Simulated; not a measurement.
# AlAg2: a trial structure relaxed

Where does AlAg2 go from the start given, structure listed in a database for this formula (Cmcm, No. 63)?

Program: an electronic-structure code. Level of theory: DFT PBE, scalar-relativistic, plane waves, PAW. These are calculated values, not measurements.

### 1 The system as given

Symmetry: Cmcm, No. 63, orthorhombic system. Conventional cell: a = 8.711 Å, b = 4.940 Å, c = 4.585 Å, α = 90.00°, β = 90.00°, γ = 90.00°. Around Al (site symmetry m2m) lie 10 Ag at 2.77 to 2.95 Å and 2 Al at 2.89 Å. Ag (site symmetry m) has 5 Al at 2.77 to 2.95 Å and 7 Ag at 2.80 to 2.93 Å as nearest neighbours.

As a file:

```
CELL_PARAMETERS angstrom
4.35529 -2.47023 0.00000
4.35529 2.47023 0.00000
0.00000 0.00000 4.58486
ATOMIC_POSITIONS crystal
Al 0.82247 0.17753 0.75000
Al 0.17753 0.82247 0.25000
Ag 0.47566 0.84634 0.75000
Ag 0.15366 0.52434 0.75000
Ag 0.84634 0.47566 0.25000
Ag 0.52434 0.15366 0.25000
```

### 2 A first look at the start

The input, input.yaml:

```yaml
crystal:
  lattice:
    - [4.3552922597, -2.4702298835, 0.0]
    - [4.3552922597, 2.4702298835, 0.0]
    - [0.0, 0.0, 4.58486256]
  atoms:
    - { symbol: Al, position: [0.82246757, 0.17753243, 0.75] }
    - { symbol: Al, position: [0.17753243, 0.82246757, 0.25] }
    - { symbol: Ag, position: [0.47566107, 0.84634392, 0.75] }
    - { symbol: Ag, position: [0.15365608, 0.52433893, 0.75] }
    - { symbol: Ag, position: [0.84634392, 0.47566107, 0.25] }
    - { symbol: Ag, position: [0.52433893, 0.15365608, 0.25] }
basis:
  ecutwfc: 420
kpoints:
  mp_grid: { grid: [4, 4, 4] }
hamiltonian:
  xc: pbe
scf:
  occupations: { method: gaussian, width: 0.1 }
  lower_state_search: "off"
output:
  forces: true
  stress: true
  eigenvalues: true
```

Run with:

```sh
> dft run input.yaml --threads 1 --pin off --max-ram 2560MiB --backend cpu --events-out ev --progress --plain --runs-dir out
```

Output, cut to the lines that bear on the results:

```text
Warning: RAYON_NUM_THREADS=1 ignored (pool sized by the plan → 1); use --threads N
[...]
Pseudopotentials: kind: paw
Pseudopotential: Al, paw, valence charge 3, recommended cutoff 420 eV (normal), Al.paw
Pseudopotential: Ag, paw, valence charge 19, recommended cutoff 420 eV (normal), Ag.paw
Functional definition: PBE
[...]
Crystal: 6 atoms, lattice volume = 98.653 Å³
Basis set: ecut = 420 eV, 1941 PW (Γ), exchange–correlation on 72×72×64 points (8 copies of the dense FFT grid, shifted against one another)
Bands: 50, of which v1, the nominal top of the filled ones, is band 41 counted from 1 (40 counted from 0)
Symmetry: 8 space group operations
Space group: Cmcm (ITA 63), of the structure as read, at distance tolerance 4.6e-5 Å
[...]
SCF converged after 7 iterations
Free energy (F): -31437.696008 eV
[...]
E sigma→0 (E₀):  -31437.690041 eV
Entropy (-TS):   -0.011934 eV (-1.989 meV/atom)
Fermi energy:    15.026252 eV
[...]
--- Forces (eV/Å), atoms counted from 1 ---
  atom   1  Al     0.00000000     0.15598886     0.00000000
  atom   2  Al     0.00000000    -0.15598886     0.00000000
  atom   3  Ag     0.04322752    -0.01972959     0.00000000
  atom   4  Ag    -0.04322752    -0.01972959     0.00000000
  atom   5  Ag     0.04322752     0.01972959     0.00000000
  atom   6  Ag    -0.04322752     0.01972959     0.00000000
[...]
--- Stress (GPa, compression-positive) ---
        3.443019       0.000000       0.000000
        0.000000       4.473575       0.000000
        0.000000       0.000000       0.378775
  P = ⅓ Tr σ = 2.7651 GPa (27.651 kbar)
--- Band table (eV; the first three rows and the last of 21) ---
[...]
```

Wall time 5.2 s (1 thread of Arm Neoverse V1, shared host); peak memory 0.37 GiB.

Read-out: pressure 2.8 GPa, largest force 0.16 eV/Å, gap on this mesh none (metal). The gap decides the next run's mesh: 10×10×8 points.

(Continued in part 2 of 3.)
